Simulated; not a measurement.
# KH3F2: one candidate of a structure search

The task: take a trial cell of KH3F2 to zero force and stress.

Program: an electronic-structure code. Level of theory: DFT PBE, scalar-relativistic, plane waves, PAW. These are calculated values, not measurements.

1 further run of the same task is left out (it didn't finish).

**1. The structure to begin with**

The structure is hexagonal, space group P6/mmm (No. 191). Conventional cell: a = 5.516 Å, b = 5.516 Å, c = 3.049 Å, α = 90.00°, β = 90.00°, γ = 120.00°. Around K (site symmetry 6/mmm) lie 2 K at 3.05 Å and 12 H at 3.15 Å and 6 F at 3.18 Å. H (site symmetry mmm) has 4 F at 2.20 Å and 6 H at 2.76 to 3.05 Å and 4 K at 3.15 Å as nearest neighbours. F (site symmetry -6m2) is surrounded by 6 H at 2.20 Å and 5 F at 3.05 to 3.18 Å and 3 K at 3.18 Å.

Coordinates:

```
CELL_PARAMETERS angstrom
5.51598 0.00000 0.00000
-2.75799 4.77698 0.00000
0.00000 0.00000 3.04884
ATOMIC_POSITIONS crystal
K 0.00000 0.00000 0.00000
H 0.50000 0.00000 0.50000
H 0.50000 0.50000 0.50000
H 0.00000 0.50000 0.50000
F 0.33333 0.66667 0.00000
F 0.66667 0.33333 0.00000
```

A structure generator made this guess: species swapped into a database cell of ErB2Ru3 (P6/mmm, No. 191), with K on the Er sites, F on the B sites and H on the Ru sites. The dimensions are guesses.

**2. A first look at the guess**

The input, input.yaml:

```yaml
crystal:
  lattice:
    - [5.51598124, 0.0, 0.0]
    - [-2.75799062, 4.77697988, 0.0]
    - [0.0, 0.0, 3.04884273]
  atoms:
    - { symbol: K, position: [0.0, 0.0, 0.0] }
    - { symbol: H, position: [0.5, 0.0, 0.5] }
    - { symbol: H, position: [0.5, 0.5, 0.5] }
    - { symbol: H, position: [0.0, 0.5, 0.5] }
    - { symbol: F, position: [0.33333333, 0.66666667, 0.0] }
    - { symbol: F, position: [0.66666667, 0.33333333, 0.0] }
basis:
  ecutwfc: 420
kpoints:
  mp_grid: { grid: [6, 6, 6] }
hamiltonian:
  xc: pbe
scf:
  occupations: { method: gaussian, width: 0.1 }
  lower_state_search: "off"
output:
  forces: true
  stress: true
  eigenvalues: true
```

Run with:

```bash
$ dft run input.yaml --threads 1 --pin off --max-ram 2048MiB --backend cpu --events-out ev --progress --plain --runs-dir out
```

The log of the run, cut to the lines that bear on the results:

```text
Warning: RAYON_NUM_THREADS=1 ignored (pool sized by the plan → 1); use --threads N
[...]
Pseudopotentials: kind: paw
Pseudopotential: K, paw, valence charge 9, recommended cutoff 420 eV (normal), K.paw
Pseudopotential: H, paw, valence charge 1, recommended cutoff 420 eV (normal), H.paw
Pseudopotential: F, paw, valence charge 7, recommended cutoff 420 eV (normal), F.paw
Functional definition: PBE
[...]
Crystal: 6 atoms, lattice volume = 80.336 Å³
Basis set: ecut = 420 eV, 1565 PW (Γ), exchange–correlation on 80×80×48 points (8 copies of the dense FFT grid, shifted against one another)
Bands: 19, of which v1, the nominal top of the filled ones, is band 13 counted from 1 (12 counted from 0)
Symmetry: 24 space group operations
[...]
  atom   1  K      0.00000000     0.00000000     0.00000000
  atom   2  H      0.00000000    -0.00000000    -0.00000000
  atom   3  H     -0.00000000     0.00000000    -0.00000000
  atom   4  H     -0.00000000     0.00000000     0.00000000
  atom   5  F      0.00000000     0.00000000     0.00000000
  atom   6  F      0.00000000    -0.00000000    -0.00000000
[...]
--- Stress (GPa, compression-positive) ---
       -9.248108       0.000000      -0.000000
        0.000000      -9.248108      -0.000000
       -0.000000      -0.000000      -1.645971
  P = ⅓ Tr σ = -6.7141 GPa (-67.141 kbar)
--- Band table (eV; the first three rows and the last of 28) ---
  k-point 0: bands = ["-29.1522", "-20.4125", "-20.2574", "-12.4992", "-12.4992", "-12.1095", "-3.0810", "-3.0810", "-1.6314", "-1.6314", "-1.3228", "-1.1720", "-1.1371", "2.6419", "2.6419", "6.0051", "8.4730", "8.4730", "9.6776"]
[...]
```

Wall time 2.4 s (1 thread of Arm Neoverse V1, shared host); peak memory 0.33 GiB.

The probe gives pressure -6.7 GPa, largest force 0.00 eV/Å, gap on this mesh none (metal). A cheap, loose relaxation comes first.

**3. Spin check on a coarse mesh**

input.yaml: that of step 2 with these lines changed.

```diff
@@ -10,4 +10,4 @@
     - { symbol: H, position: [0.0, 0.5, 0.5] }
-    - { symbol: F, position: [0.33333333, 0.66666667, 0.0] }
-    - { symbol: F, position: [0.66666667, 0.33333333, 0.0] }
+    - { symbol: F, position: [0.33333333, 0.66666667, 0.0], spin: 1.0 }
+    - { symbol: F, position: [0.66666667, 0.33333333, 0.0], spin: 1.0 }
 basis:
@@ -25 +25,4 @@
   eigenvalues: true
+  populations: true
+magnetization:
+  spin_polarized: true
```

Run with:

```bash
$ dft run input.yaml --threads 1 --pin off --max-ram 2048MiB --backend cpu --events-out ev --progress --plain --runs-dir out
```

The log of the run, cut to the lines that bear on the results:

```text
[...]
SCF converged after 17 iterations
Magnetization: 1.9133 μB (13.9567 up, 12.0433 down)
Absolute magnetization: 1.9320 μB (∫|ρ↑−ρ↓|, with the PAW one-centre terms)
Spin contamination: 0.0555 ħ² per cell (⟨S²⟩ above its minimum at these occupations)
[...]
--- Löwdin populations: 6 sites ---
  site symbol       q [e]    m [muB]
     0      K      8.1965     0.0369
     1      H      0.8976     0.5930
     2      H      0.8976     0.5930
     3      H      0.8976     0.5930
     4      F      7.5103     0.0396
     5      F      7.5103     0.0396
  spilling = 0.003462 (of n_electrons = 26.000000)
```

Wall time 11 s (1 thread of Arm Neoverse V1, shared host); peak memory 0.36 GiB.

Site by site:

```tsv
atom	moment in the atom's sphere (μB)	Löwdin electrons
K1	0.02	8.20
H2	0.47	0.90
H3	0.47	0.90
H4	0.47	0.90
F5	0.07	7.51
F6	0.07	7.51
```

The same cell is solved with trial moments on F. The largest site moment that stays is 0.47 μB and the cell's total 1.91 μB. The workflow keeps spin only above 0.25 μB on a site, so spin is kept from here on.

**4. A loose first relaxation**

input.yaml: that of step 3 with these lines changed.

```diff
@@ -28 +28,6 @@
   spin_polarized: true
+relax:
+  adjacent_minimum: "off"
+  f_tol: 0.04
+  max_steps: 70
+  cell: { stress_tol: 0.4 }
```

Run with:

```bash
$ dft run input.yaml --threads 1 --pin off --max-ram 2048MiB --backend cpu --events-out ev --progress --plain --runs-dir out
```

The log of the run:

```text
Warning: RAYON_NUM_THREADS=1 ignored (pool sized by the plan → 1); use --threads N
Engine: dft, aarch64-unknown-linux-gnu
Pseudopotentials: kind: paw
Pseudopotential: K, paw, valence charge 9, recommended cutoff 420 eV (normal), K.paw
Pseudopotential: H, paw, valence charge 1, recommended cutoff 420 eV (normal), H.paw
Pseudopotential: F, paw, valence charge 7, recommended cutoff 420 eV (normal), F.paw
Functional definition: PBE
  parameter kappa = 0.804
  parameter beta = 0.06672455060314922
  exchange = pbe_x(kappa = kappa, mu = beta*pi^2/3)
  correlation = pbe_c(beta = beta)
Crystal: 6 atoms, lattice volume = 80.336 Å³
Basis set: ecut = 420 eV, 1565 PW (Γ), exchange–correlation on 80×80×48 points (8 copies of the dense FFT grid, shifted against one another)
Bands: 20, of which v1, the nominal top of the filled ones, is band 13 counted from 1 (12 counted from 0)
Symmetry: 24 space group operations
Space group: P6/mmm (ITA 191), of the structure as read, at distance tolerance 4.3e-5 Å
Magnetic group: BNS 191.233 (UNI 1463), of the structure as read, at distance tolerance 4.3e-5 Å
k-points: 28 of 216
Non-local potential: K, projectors of the file, l = 0: 3, l = 1: 2, l = 2: 2
Non-local potential: H, projectors of the file, l = 0: 2, l = 1: 1
Non-local potential: F, projectors of the file, l = 0: 2, l = 1: 2, l = 2: 1
PAW form: soft (Blöchl's): semilocal exchange-correlation on the pseudo side does not see the compensation charge
PAW one-centre angular grid: K, 110 points (default); XC on 64 Gauss nodes
PAW one-centre angular grid: H, 110 points (default); XC on 64 Gauss nodes
PAW one-centre angular grid: F, 110 points (default); XC on 64 Gauss nodes
Initial density: superposition of atomic densities (chi_scale 0.1, normalization cell, long waves kept (reshape's long-wave potential 0.06 eV rms))
Starting moments: Σ|m| = 2 μB on 2 of 6 sites
Initial wavefunctions: pseudopotential atomic-orbital guess
Functional: x = pbe(κ = 0.804, μ = 0.2195149727645171), c = pbe(β = 0.06672455060314922)
SCF iter   1: F=—  HF=-3202.625877 eV  |F-HF|=—  |Δ(HF+E_count)|=         —  Δρ=1.37e-1 (↑1.37e-1 ↓1.03e-1)  dr2=6.32e1  dr2_m=4.01e-1  M=1.075 μB ∫|m|=1.419 μB  β_m=0.30  ethr=3.10e-3  ⟨swp⟩=8.0  Hψ=6880  notcnv=0
preconditioner: auto → none  [metal: Δε(μ)=0.009 eV  Ē_g=3.847 eV  σ=0.100 eV  W_gap=0.05  n_scr=8 (ndim 8)  ℏωp=15.5 eV  f_vac=0.000  D(μ)=4.82/eV (n_scr^D=44)  sad-step TF]
SCF iter   2: F=—  HF=-3196.276860 eV  |F-HF|=—  |Δ(HF+E_count)|=    6.35e0  Δρ=6.40e-2 (↑3.03e-2 ↓6.40e-2)  dr2=4.31e0  dr2_m=9.52e-1  M=0.685 μB ∫|m|=0.774 μB  β_m=0.30  ethr=3.10e-3  ⟨swp⟩=3.9  Hψ=3062  notcnv=0  defer=78
SCF iter   3: F=—  HF=-3195.040158 eV  |F-HF|=—  |Δ(HF+E_count)|=    1.24e0  Δρ=2.80e-2 (↑2.80e-2 ↓2.78e-2)  dr2=6.47e-1  dr2_m=4.97e-1  M=0.693 μB ∫|m|=0.748 μB  β_m=0.30  ethr=3.10e-3  ⟨swp⟩=3.1  Hψ=2720  notcnv=0  defer=84
SCF iter   4: F=—  HF=-3194.900887 eV  |F-HF|=—  |Δ(HF+E_count)|=   1.39e-1  Δρ=2.32e-2 (↑2.32e-2 ↓1.98e-2)  dr2=1.41e-1  dr2_m=3.24e-1  M=0.721 μB ∫|m|=0.759 μB  β_m=0.30  ethr=2.49e-3  ⟨swp⟩=3.3  Hψ=2191  notcnv=0  defer=85
SCF iter   5: F=—  HF=-3194.936795 eV  |F-HF|=—  |Δ(HF+E_count)|=   3.59e-2  Δρ=1.88e-2 (↑1.66e-2 ↓1.88e-2)  dr2=1.58e-2  dr2_m=2.25e-1  M=0.849 μB ∫|m|=0.872 μB  β_m=0.30  ethr=5.41e-4  ⟨swp⟩=3.9  Hψ=2457  notcnv=0  defer=88
SCF iter   6: F=—  HF=-3195.000299 eV  |F-HF|=—  |Δ(HF+E_count)|=   6.35e-2  Δρ=1.49e-2 (↑1.47e-2 ↓1.49e-2)  dr2=1.61e-3  dr2_m=1.61e-1  M=0.993 μB ∫|m|=1.009 μB  β_m=0.30  ethr=6.07e-5  ⟨swp⟩=2.1  Hψ=2165  notcnv=0  defer=91
Mixer restart at iter 6: flushing history
spin-set hold released at iteration 6 (site moments contracting): the magnetisation degrees of freedom join the quasi-Newton model from the next iteration; the mixer history was flushed
SCF iter   7: F=—  HF=-3195.061048 eV  |F-HF|=—  |Δ(HF+E_count)|=   6.07e-2  Δρ=1.30e-2 (↑1.30e-2 ↓1.21e-2)  dr2=1.11e-3  dr2_m=1.16e-1  M=1.044 μB ∫|m|=1.059 μB  β_m=0.42  ethr=6.20e-6  ⟨swp⟩=2.0  Hψ=1694  notcnv=0  defer=89
SCF iter   8: F=—  HF=-3195.251538 eV  |F-HF|=—  |Δ(HF+E_count)|=   1.90e-1  Δρ=8.37e-3 (↑5.45e-3 ↓8.37e-3)  dr2=4.24e-2  dr2_m=2.51e-2  M=1.377 μB ∫|m|=1.384 μB  β_m=0.47  ethr=4.25e-6  ⟨swp⟩=3.1  Hψ=2402  notcnv=0  defer=89
SCF iter   9: F=—  HF=-3195.326304 eV  |F-HF|=—  |Δ(HF+E_count)|=   7.48e-2  Δρ=6.77e-3 (↑6.77e-3 ↓5.30e-3)  dr2=2.15e-3  dr2_m=2.66e-2  M=1.643 μB ∫|m|=1.648 μB  β_m=0.74  ethr=4.25e-6  ⟨swp⟩=2.7  Hψ=2450  notcnv=0  defer=99
SCF iter  10: F=—  HF=-3195.369193 eV  |F-HF|=—  |Δ(HF+E_count)|=   4.29e-2  Δρ=3.68e-3 (↑3.68e-3 ↓3.26e-3)  dr2=1.24e-3  dr2_m=8.66e-3  M=1.748 μB ∫|m|=1.757 μB  β_m=0.87  ethr=4.25e-6  ⟨swp⟩=2.1  Hψ=1856  notcnv=0  defer=99
SCF iter  11: F=—  HF=-3195.409255 eV  |F-HF|=—  |Δ(HF+E_count)|=   4.01e-2  Δρ=1.79e-3 (↑1.52e-3 ↓1.79e-3)  dr2=5.27e-3  dr2_m=5.31e-4  M=1.886 μB ∫|m|=1.902 μB  β_m=0.81  ethr=4.25e-6  ⟨swp⟩=3.3  Hψ=2206  notcnv=0  defer=100
SCF iter  12: F=—  HF=-3195.410257 eV  |F-HF|=—  |Δ(HF+E_count)|=   1.00e-3  Δρ=1.39e-3 (↑9.36e-4 ↓1.39e-3)  dr2=2.33e-3  dr2_m=4.25e-4  M=1.930 μB ∫|m|=1.951 μB  β_m=0.90  ethr=4.25e-6  ⟨swp⟩=2.4  Hψ=2157  notcnv=0  defer=97
SCF iter  13: F=—  HF=-3195.410484 eV  |F-HF|=—  |Δ(HF+E_count)|=   2.27e-4  Δρ=2.18e-4 (↑9.19e-5 ↓2.18e-4)  dr2=3.86e-5  dr2_m=7.67e-6  M=1.910 μB ∫|m|=1.928 μB  β_m=0.78  ethr=4.25e-6  ⟨swp⟩=2.0  Hψ=1421  notcnv=0  defer=97
SCF iter  14: F=—  HF=-3195.410407 eV  |F-HF|=—  |Δ(HF+E_count)|=   7.71e-5  Δρ=8.60e-5 (↑3.55e-5 ↓8.60e-5)  dr2=4.95e-6  dr2_m=1.81e-6  M=1.912 μB ∫|m|=1.930 μB  β_m=0.89  ethr=1.49e-7  ⟨swp⟩=2.0  Hψ=1383  notcnv=0  defer=97
SCF iter  15: F=—  HF=-3195.410409 eV  |F-HF|=—  |Δ(HF+E_count)|=   1.80e-6  Δρ=3.38e-5 (↑2.76e-5 ↓3.38e-5)  dr2=1.02e-6  dr2_m=4.27e-7  M=1.912 μB ∫|m|=1.931 μB  β_m=0.89  ethr=1.90e-8  ⟨swp⟩=2.1  Hψ=1317  notcnv=0  defer=97
iter 16 did not close the SCF: its close was put off for a magnetic moment that had not settled (scf_convergence_deferred on its scf_iter line)
SCF iter  16: F=-3195.410410 eV  HF=-3195.410410 eV  |F-HF|=2.42e-8  |Δ(HF+E_count)|=   1.05e-6  Δρ=6.39e-6 (↑6.39e-6 ↓6.07e-6)  dr2=1.44e-8  dr2_m=2.51e-8  M=1.913 μB ∫|m|=1.932 μB  β_m=0.92  ethr=3.85e-10  ⟨swp⟩=8.5  Hψ=5989  notcnv=0
SCF iter  17: F=-3195.410410 eV  HF=-3195.410410 eV  |F-HF|=5.74e-10  |Δ(HF+E_count)|=   7.47e-8  Δρ=7.86e-7 (↑5.59e-7 ↓7.86e-7)  dr2=9.86e-10  dr2_m=5.97e-11  M=1.913 μB ∫|m|=1.932 μB  ethr=5.54e-11  ⟨swp⟩=1.6  Hψ=3019  notcnv=0
SCF 1 converged in 17 iterations: F = -3195.410410 eV  dr2 = 9.86e-10
relax step   1: F+E_penalty+E_count = -3195.41040994 eV  Δ(F+E_penalty+E_count) = +0.000e0 eV  max|allowed force component| = 3.007e-17 eV/Å  Δτ_max = 0.0000 Å  P = -5.419 GPa  Ω = 80.336 Å³  (17 SCF iters, dr2 threshold 1.00e-7 eV, accepted)
[... from here on, the SCF cycles and remarks between the steps are left out ...]
relax step   2: F+E_penalty+E_count = -3195.78019884 eV  Δ(F+E_penalty+E_count) = -3.698e-1 eV  max|allowed force component| = 3.701e-17 eV/Å  Δτ_max = 0.0000 Å  P = -4.358 GPa  Ω = 73.034 Å³  energy of the carried Pulay correction = +1.838e-2 eV  (9 SCF iters, dr2 threshold 6.00e-7 eV, accepted)
relax step   3: F+E_penalty+E_count = -3196.02974763 eV  Δ(F+E_penalty+E_count) = -2.495e-1 eV  max|allowed force component| = 1.850e-17 eV/Å  Δτ_max = 0.0000 Å  P = -2.225 GPa  Ω = 65.514 Å³  energy of the carried Pulay correction = +3.932e-2 eV  (9 SCF iters, dr2 threshold 6.00e-7 eV, accepted)
relax step   4: F+E_penalty+E_count = -3196.09455442 eV  Δ(F+E_penalty+E_count) = -6.481e-2 eV  max|allowed force component| = 4.433e-17 eV/Å  Δτ_max = 0.0000 Å  P = +1.542 GPa  Ω = 58.965 Å³  energy of the carried Pulay correction = +5.937e-2 eV  (8 SCF iters, dr2 threshold 6.00e-7 eV, accepted)
relax step   5: F+E_penalty+E_count = -3196.09791981 eV  Δ(F+E_penalty+E_count) = -3.365e-3 eV  max|allowed force component| = 3.084e-18 eV/Å  Δτ_max = 0.0000 Å  P = -0.159 GPa  Ω = 61.415 Å³  energy of the carried Pulay correction = +5.157e-2 eV  (8 SCF iters, dr2 threshold 6.00e-7 eV, accepted)
relax step   6: F+E_penalty+E_count = -3196.09938791 eV  Δ(F+E_penalty+E_count) = -1.468e-3 eV  max|allowed force component| = 9.252e-18 eV/Å  Δτ_max = 0.0000 Å  P = -0.003 GPa  Ω = 61.126 Å³  energy of the carried Pulay correction = +5.251e-2 eV  (7 SCF iters, dr2 threshold 5.31e-7 eV, accepted)
relax step   7: F+E_penalty+E_count = -3196.08609244 eV  Δ(F+E_penalty+E_count) = +1.330e-2 eV  max|allowed force component| = 1.484e-17 eV/Å  Δτ_max = 0.0000 Å  P = -0.426 GPa  Ω = 61.126 Å³  stress off target by 4.68e-1 GPa  SCF on the basis re-selected at this cell (its energy is not comparable with the rows above)  (6 SCF iters)
relax step   8: F+E_penalty+E_count = -3196.08890117 eV  Δ(F+E_penalty+E_count) = -2.809e-3 eV  max|allowed force component| = 2.371e-17 eV/Å  Δτ_max = 0.0000 Å  P = +0.022 GPa  Ω = 60.489 Å³  energy of the carried Pulay correction = +1.989e-3 eV  (7 SCF iters, dr2 threshold 5.48e-7 eV, accepted)
relax step   9: F+E_penalty+E_count = -3196.08709061 eV  Δ(F+E_penalty+E_count) = +1.811e-3 eV  max|allowed force component| = 2.024e-17 eV/Å  Δτ_max = 0.0000 Å  P = -0.027 GPa  Ω = 60.489 Å³  stress off target by 3.03e-2 GPa  SCF on the basis re-selected at this cell (its energy is not comparable with the rows above)  (4 SCF iters)
basis re-selected at this cell: Δ(F+E_penalty+E_count) = +1.811e-3 eV, ΔP = -0.049 GPa vs the last step (what re-selecting the basis moved, of the pressure what is left beyond the Pulay correction that the steps carried, after the strain that the cell walked since its last selection, with what the two solves' SCF thresholds leave and, on support functions, any second-order correction that the steps lacked; it is no measure of the basis error at this ecutwfc). This SCF's stress stands 3.03e-2 GPa from its target on what of the cell is left free (relax.cell.stress_tol is 4.00e-1 GPa) and its largest allowed force component is 2.02e-17 eV/Å (relax.f_tol is 4.00e-2 eV/Å): within both
SCF converged after 4 iterations
Magnetization: 1.7011 μB (13.8506 up, 12.1494 down)
Absolute magnetization: 1.7147 μB (∫|ρ↑−ρ↓|, with the PAW one-centre terms)
Spin contamination: 0.0280 ħ² per cell (⟨S²⟩ above its minimum at these occupations)
Per-site moments (μB) at R_I (Å): [(0.024535616044088594, 1.1348405634674068), (0.3906938626850264, 0.8511738956524733), (0.3906938626850263, 0.851173895652473), (0.3906938626850262, 0.8511738956524733), (0.0953425569256724, 0.8511738956524733), (0.0953425569256724, 0.851173895652473)]
Free energy (F): -3196.087091 eV
Harris-Foulkes:  -3196.087091 eV  (|F-HF|=3.84e-9)
Internal energy: -3196.069561 eV  (E = F + TS)
E sigma→0 (E₀):  -3196.078326 eV
Entropy (-TS):   -0.017530 eV (-2.922 meV/atom)
Fermi energy:    3.340173 eV
--- Per-component energies (eV) ---
  E_band       = -188.317245
  E_kinetic    = 697.979711
  E_local      = -1732.075010  (includes V_loc(G=0)·N_el)
  E_nonlocal   = 162.661878
  E_hartree    = 621.483944
  E_xc         = -318.081828
  E_vxc        = -399.659641  (∫ρ·V_xc dr)
  E_paw        = -1182.228882  (= ΣΔE_a)
  E_vpaw       = -160.193230  (= ΣTr[D̂ρ^β])
  E_aug_tail   = 0.001439  (compensation charges beyond the density's cutoff)
  E_ewald      = -1445.810811
  E_smearing   = -0.017530  (= −TS)
  E_closure    = 0.000000  (closes the sum)
  Σ components = -3196.087091   (vs F -3196.087091, Δ=0.00e0)
--- Forces (eV/Å), atoms counted from 1 ---
  atom   1  K      0.00000000    -0.00000000     0.00000000
  atom   2  H      0.00000000     0.00000000     0.00000000
  atom   3  H     -0.00000000     0.00000000     0.00000000
  atom   4  H     -0.00000000     0.00000000     0.00000000
  atom   5  F      0.00000000     0.00000000    -0.00000000
  atom   6  F      0.00000000    -0.00000000     0.00000000
  max |Σ_I F_I| component: 3.47e-18 eV/Å
--- Stress (GPa, compression-positive) ---
       -0.030321       0.000000       0.000000
        0.000000      -0.030321      -0.000000
        0.000000      -0.000000      -0.020712
  P = ⅓ Tr σ = -0.0271 GPa (-0.271 kbar)
--- Band table (eV; the first three rows and the last of 56) ---
  k-point 0 ↑: bands = ["-26.1608", "-19.1858", "-18.7286", "-9.5765", "-9.5765", "-9.1844", "-2.1317", "-2.1317", "-0.5261", "-0.2458", "0.1770", "0.2290", "0.2290", "4.5540", "4.5540", "9.2314", "12.1572", "12.1572", "13.5581", "13.5581"]
  k-point 1 ↑: bands = ["-26.1134", "-19.1392", "-18.7017", "-9.5541", "-9.5258", "-9.5258", "-2.0564", "-1.8968", "-1.8968", "-0.1021", "0.2677", "0.2677", "1.5230", "4.1608", "4.1608", "10.2384", "10.6188", "10.6188", "13.3945", "13.4497"]
  k-point 2 ↑: bands = ["-26.0165", "-19.0435", "-18.6472", "-10.2327", "-9.4221", "-9.4221", "-3.2227", "-1.3153", "-1.3153", "-0.6169", "0.3496", "0.3496", "3.2568", "3.2568", "3.2740", "9.0550", "9.0550", "11.6040", "13.2560", "13.2560"]
  k-point 27 ↓: bands = ["-25.9327", "-18.6634", "-18.6634", "-10.4625", "-9.3287", "-9.3287", "-1.8123", "-1.8123", "-0.9820", "-0.0853", "-0.0853", "0.6097", "5.2381", "5.2381", "5.2576", "11.7731", "11.7731", "12.4248", "12.4248", "13.3647"]
--- Relaxed structure (7 steps of the walk, 7 accepted, 2 SCFs on fresh bases) ---
  F+E_penalty+E_count = -3196.08709061 eV   max|allowed force component| = 2.024e-17 eV/Å   (the final SCF, on the basis selected at the relaxed cell)
  cell:  # Å, volume = 60.4894 Å³
    - [4.765094580401556, 3.2827030423205037e-34, -1.1079122767831702e-33]
    - [-2.382547290200778, 4.126692958063297, 7.671739554713365e-34]
    - [-8.165003091450738e-34, 1.3608338485751232e-34, 3.0761381086660404]
  atoms:
    - { symbol: K, position: [8.140450376196942e-35, -2.099838261480529e-36, -1.3475550333182712e-35] }
    - { symbol: H, position: [0.5, -1.4698867830363618e-35, 0.5] }
    - { symbol: H, position: [0.5, 0.49999999999999994, 0.5] }
    - { symbol: H, position: [-2.7755575615628914e-17, 0.49999999999999994, 0.5] }
    - { symbol: F, position: [0.3333333333333333, 0.6666666666666666, 3.5299635918561034e-35] }
    - { symbol: F, position: [0.6666666666666666, 0.3333333333333333, 8.896879111124691e-36] }
--- Löwdin populations: 6 sites ---
  site symbol       q [e]    m [muB]
     0      K      8.2140     0.0184
     1      H      0.8982     0.5061
     2      H      0.8982     0.5061
     3      H      0.8982     0.5061
     4      F      7.4954     0.0700
     5      F      7.4954     0.0700
  spilling = 0.003870 (of n_electrons = 26.000000)
```

Wall time 56 s (1 thread of Arm Neoverse V1, shared host); peak memory 0.38 GiB.

Relaxation path:

```csv
step,energy from step 1 (eV/cell),largest force component (eV/Å),pressure (GPa),volume (Å³)
1,0.0000,0.0000,-5.42,80.34
2,-0.3698,0.0000,-4.36,73.03
3,-0.6193,0.0000,-2.22,65.51
4,-0.6841,0.0000,1.54,58.96
5,-0.6875,0.0000,-0.16,61.41
6,-0.6890,0.0000,0.00,61.13
7,-0.6757,0.0000,-0.43,61.13
8,-0.6785,0.0000,0.02,60.49
9,-0.6767,0.0000,-0.03,60.49
```

Step 1 is the start. Steps 7, 9 each repeat the geometry before them on a plane-wave basis chosen anew, so the energy can jump there without any move.

|  | before | after | change |
| --- | --- | --- | --- |
| a (Å) | 5.516 | 4.765 | -13.6 % |
| b (Å) | 5.516 | 4.765 | -13.6 % |
| c (Å) | 3.049 | 3.076 | +0.9 % |
| volume (Å³/atom) | 13.39 | 10.08 | -24.7 % |
| shortest distance (Å) | 2.204 | 2.063 | -6.4 % |
| space group (0.01 Å) | P6/mmm | P6/mmm | same |

The run keeps the 24 symmetry operations of the start, so it could not have lowered the symmetry.

Site by site:

```tsv
atom	moment in the atom's sphere (μB)	Löwdin electrons
K1	0.02	8.21
H2	0.39	0.90
H3	0.39	0.90
H4	0.39	0.90
F5	0.10	7.50
F6	0.10	7.50
```

[end of part 1 of 2]
